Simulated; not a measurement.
# ZnIr: one candidate structure, part 2 of 2

Aim: relax ZnIr from this start, structure listed in a database for this formula (P-6m2, No. 187), and see where it ends.

DFT r2SCAN, scalar-relativistic, plane waves, PAW.

## 4. Variant: occupations.method methfessel_paxton, occupations.width 0.005, eigensolver.kind davidson

input.yaml

```yaml
crystal:
  lattice:
    - [2.7758746495, 0.0, 0.0]
    - [-1.3879373247, 2.4039779642, 0.0]
    - [0.0, 0.0, 4.1464046065]
  atoms:
    - { symbol: Zn, position: [0.6666666667, 0.3333333333, 0.5] }
    - { symbol: Ir, position: [0.0, 0.0, 0.0] }
basis:
  ecutwfc: 500
kpoints:
  mp_grid: { grid: [24, 24, 14] }
hamiltonian:
  xc: r2scan
scf:
  occupations: { method: methfessel_paxton, width: 0.005 }
  eigensolver: { kind: davidson }
output:
  forces: true
  eigenvalues: true
  stress: true
```

Command:

```
$ dft run input.yaml --threads 1 --pin off --max-ram 2560MiB --backend cpu --events-out ev --progress --plain --runs-dir out
```

Standard output:

```text
Warning: RAYON_NUM_THREADS=1 ignored (pool sized by the plan → 1); use --threads N
Engine: dft, x86_64-unknown-linux-gnu
Pseudopotentials: kind: paw
Pseudopotential: Zn, paw, valence charge 12, recommended cutoff 500 eV (meta_gga), Zn.paw
Pseudopotential: Ir, paw, valence charge 17, recommended cutoff 500 eV (meta_gga), Ir.paw
Functional definition: r2SCAN
  parameter k0 = 0.174
  parameter k1 = 0.065
  parameter a1 = 4.9479
  exchange = r2scan_x(k0 = k0, k1 = k1, a1 = a1)
  correlation = r2scan_c
Crystal: 2 atoms, lattice volume = 27.670 Å³
Basis set: ecut = 500 eV, 699 PW (Γ), exchange–correlation on 96×96×128 points (64 copies of the dense FFT grid, shifted against one another)
Bands: 19, of which v1, the nominal top of the filled ones, is band 15 counted from 1 (14 counted from 0)
Symmetry: 12 space group operations
Space group: P-6m2 (ITA 187), of the structure as read, at distance tolerance 3.0e-5 Å
k-points: 488 of 8064 (time reversal used)
Non-local potential: Zn, projectors of the file, l = 0: 2, l = 1: 2, l = 2: 3, l = 3: 1
Non-local potential: Ir, projectors of the file, l = 0: 3, l = 1: 2, l = 2: 2, l = 3: 1
PAW form: soft (Blöchl's): semilocal exchange-correlation on the pseudo side does not see the compensation charge
PAW frozen core: Zn, regenerated for the run's functional (the file was generated under x = pbe(κ = 0.804, μ = 0.2195149727645171), c = pbe(β = 0.06672455060314922))
PAW frozen core: Ir, regenerated for the run's functional (the file was generated under x = pbe(κ = 0.804, μ = 0.2195149727645171), c = pbe(β = 0.06672455060314922))
PAW one-centre angular grid: Zn, 590 points (default); XC on 261 of its mesh's 2673 points in the sphere
PAW one-centre angular grid: Ir, 590 points (default); XC on 160 Gauss nodes
Initial density: superposition of atomic densities (neutral atoms: chi_scale 0, normalization atom), corrected by the library's trained network
Initial wavefunctions: pseudopotential atomic-orbital guess
Functional: x = r2scan, c = r2scan; τ floored in thin density (d = 2e-4 eV/Å³)
SCF iter   1: F=—  HF=-15274.819532 eV  |F-HF|=—  |Δ(HF+E_count)|=         —  Δρ=2.01e-2  dr2=5.60e-2  dr2_τ=4.28e-2  ethr=1.77e-3  ⟨swp⟩=8.0  Hψ=42388  notcnv=1
preconditioner: auto → none  [insulator: Δε(μ)=0.011 eV  Ē_g=12.388 eV  σ=0.005 eV  W_gap=0.50  n_scr=8 (ndim 8)  ℏωp=32.3 eV  f_vac=0.000  D(μ)=1.94/eV (n_scr^D=22)  ε∞_Penn≈7.8]
iter 2 solved again at ethr=1.35e-5 eV; its pass at ethr=1.93e-4 eV (dr2=3.93e-3 eV) is discarded
SCF iter   2: F=—  HF=-15274.836600 eV  |F-HF|=—  |Δ(HF+E_count)|=   1.71e-2  S|Δr|=    0.00e0  Δρ=5.28e-3  dr2=3.94e-3  dr2_τ=1.10e-3  ethr=1.35e-5  ⟨swp⟩=2.3  Hψ=46952  notcnv=0  defer=28
SCF iter   3: F=—  HF=-15274.834157 eV  |F-HF|=—  |Δ(HF+E_count)|=   2.44e-3  S|Δr|=    0.00e0  Δρ=3.94e-3  dr2=1.65e-3  dr2_τ=7.95e-5  ethr=1.35e-5  ⟨swp⟩=4.1  Hψ=27474  notcnv=0  defer=20
SCF iter   4: F=—  HF=-15274.834938 eV  |F-HF|=—  |Δ(HF+E_count)|=   7.81e-4  S|Δr|=    0.00e0  Δρ=2.00e-3  dr2=2.08e-3  dr2_τ=2.88e-4  ethr=5.70e-6  ⟨swp⟩=4.1  Hψ=26400  notcnv=0  defer=48
SCF iter   5: F=—  HF=-15274.834554 eV  |F-HF|=—  |Δ(HF+E_count)|=   3.83e-4  S|Δr|=    0.00e0  Δρ=2.96e-4  dr2=2.83e-5  dr2_τ=2.61e-6  ethr=5.70e-6  ⟨swp⟩=3.2  Hψ=22475  notcnv=0  defer=14
SCF iter   6: F=—  HF=-15274.834556 eV  |F-HF|=—  |Δ(HF+E_count)|=   2.14e-6  S|Δr|=    0.00e0  Δρ=1.30e-4  dr2=1.84e-6  dr2_τ=1.58e-7  ethr=9.75e-8  ⟨swp⟩=3.1  Hψ=22135  notcnv=0  defer=11
SCF iter   7: F=—  HF=-15274.834561 eV  |F-HF|=—  |Δ(HF+E_count)|=   4.39e-6  S|Δr|=    0.00e0  Δρ=2.64e-5  dr2=1.75e-7  dr2_τ=3.13e-8  ethr=6.36e-9  ⟨swp⟩=3.3  Hψ=21669  notcnv=0  defer=6
SCF iter   8: F=-15274.834561 eV  HF=-15274.834561 eV  |F-HF|=5.84e-10  |Δ(HF+E_count)|=   1.19e-7  S|Δr|=    0.00e0  Δρ=5.65e-6  dr2=1.21e-8  dr2_τ=4.44e-10  ethr=6.05e-10  ⟨swp⟩=3.3  Hψ=20741  notcnv=0  defer=3
the search or the solves at the SCF's close seem to have found levels that the self-consistency loop had missed (the run counts 1). By its estimate they hold under 1e-12 electrons; where the run keeps them, the occupations were computed again with them
SCF 1 converged in 8 iterations: F = -15274.834561 eV  dr2 = 1.21e-8
  Residual-converged pass: ⟨swp⟩=3.6  Hψ=22801  notcnv=0  max |occ|·‖R‖ = 6.6e-6 eV (tolerance 6.7e-6 eV)  dr2=1.19e-8  dr2_τ=4.12e-10  dr2_onsite=2.56e-10  max |Δocc| = 2.2e-10
SCF converged after 8 iterations
Stability not checked: this state was not tested for a lower state beside it, because cold or Methfessel-Paxton smearing, or corrected tetrahedra, fill the levels in a way that the test cannot read (fill_not_monotonic; see scf.lower_state_search)
Free energy (F): -15274.834561 eV
Harris-Foulkes:  -15274.834561 eV  (|F-HF|=5.84e-10)
Internal energy: -15274.834560 eV  (E = F + TS)
E sigma→0 (E₀):  -15274.834561 eV
Entropy (-TS):   -0.000001 eV (-0.000 meV/atom)
Fermi energy:    18.560281 eV
--- Per-component energies (eV) ---
  E_band       = -62.067331
  E_kinetic    = 755.829862
  E_local      = -2614.155894  (includes V_loc(G=0)·N_el)
  E_nonlocal   = 689.579327
  E_hartree    = 1058.614130
  E_xc         = -380.640224
  E_vxc        = -389.205338  (∫ρ·V_xc dr)
  E_paw        = -11097.048817  (= ΣΔE_a)
  E_vpaw       = -645.352085  (= ΣTr[D̂ρ^β])
  E_aug_tail   = -0.000083  (compensation charges beyond the density's cutoff)
  E_vtau       = 24.010551  (kinetic-family band-sum trace: ∫τ·v_τ [+ j·A + Jᵃ·Aᵃ] dr)
  E_ewald      = -3686.513351
  E_core_change = -0.499512  (= ΣΔE_core)
  E_smearing   = -0.000001  (= −TS)
  E_closure    = -0.000000  (closes the sum)
  Σ components = -15274.834561   (vs F -15274.834561, Δ=0.00e0)
--- Forces (eV/Å), atoms counted from 1 ---
  atom   1  Zn     0.00000000     0.00000000     0.00000000
  atom   2  Ir     0.00000000    -0.00000000     0.00000000
  max |Σ_I F_I| component: 9.25e-17 eV/Å
--- Stress (GPa, compression-positive) ---
       -0.039529       0.000000       0.000000
       -0.000000      -0.039529       0.000000
        0.000000       0.000000      -0.062725
  P = ⅓ Tr σ = -0.0473 GPa (-0.473 kbar)
--- Band table (eV; the first three rows and the last of 488) ---
  k-point 0: bands = ["-75.3062", "-31.4313", "-31.4187", "-31.4187", "7.6610", "10.4164", "11.1926", "11.1926", "11.5448", "11.5448", "13.4889", "15.8722", "15.8722", "17.9392", "18.4286", "18.4286", "24.5806", "33.7382", "36.0605"]
  k-point 1: bands = ["-75.3062", "-31.4316", "-31.4187", "-31.4187", "7.7199", "10.4235", "11.1896", "11.1896", "11.5442", "11.5442", "13.4443", "15.8802", "15.8802", "17.7077", "18.4247", "18.4247", "24.9096", "33.7359", "36.0741"]
  k-point 2: bands = ["-75.3062", "-31.4323", "-31.4187", "-31.4187", "7.8947", "10.4426", "11.1816", "11.1816", "11.5419", "11.5419", "13.3039", "15.9032", "15.9032", "17.1464", "18.4134", "18.4134", "25.7684", "33.7319", "36.0842"]
  k-point 487: bands = ["-75.2641", "-31.7856", "-31.7822", "-31.3514", "10.8787", "11.1056", "11.1281", "11.1743", "11.1835", "14.4654", "14.4707", "14.8818", "15.6232", "17.7057", "19.9735", "24.0364", "24.5080", "25.1136", "25.2808"]
```

It took 33 s on 1 thread of Intel Xeon 6975P-C (Granite Rapids), shared host; peak memory 0.6 GiB.

```tsv
run	ending	energy change	pressure (GPa)	gap (eV)	force (eV/Å)	cycles	time
step 3	converged	0	0.0	0.00	0.00	-	1.9 min
variant	converged	0.0 meV/atom (σ→0)	0.0	0.00	0.00	8	33 s
```

Changing the smearing and solver hardly moves the energy: 0.0 meV/atom.

## 5. Results

What follows sums up all 2 parts. Changes of volume or cell count from the first structure of part 1.

Formation energies count from the elements, computed with the same settings in runs not shown here.

```
                          quantity                                                                       value
                              cell  a = 2.776 Å, b = 2.776 Å, c = 4.146 Å, α = 90.00°, β = 90.00°, γ = 120.00°
                       space group                                                             P-6m2 (No. 187)
                            volume                                                               13.83 Å³/atom
                   gap on the mesh                                                                none (metal)
formation energy from the elements                                                              -0.219 eV/atom
```

The space group stayed P-6m2, and from the first guess the volume went from 13.91 to 13.83 Å³/atom. With -0.22 eV/atom it lies under the elements, which doesn't yet make it stable against other compounds of them. The runs treat Ir without spin-orbit coupling.
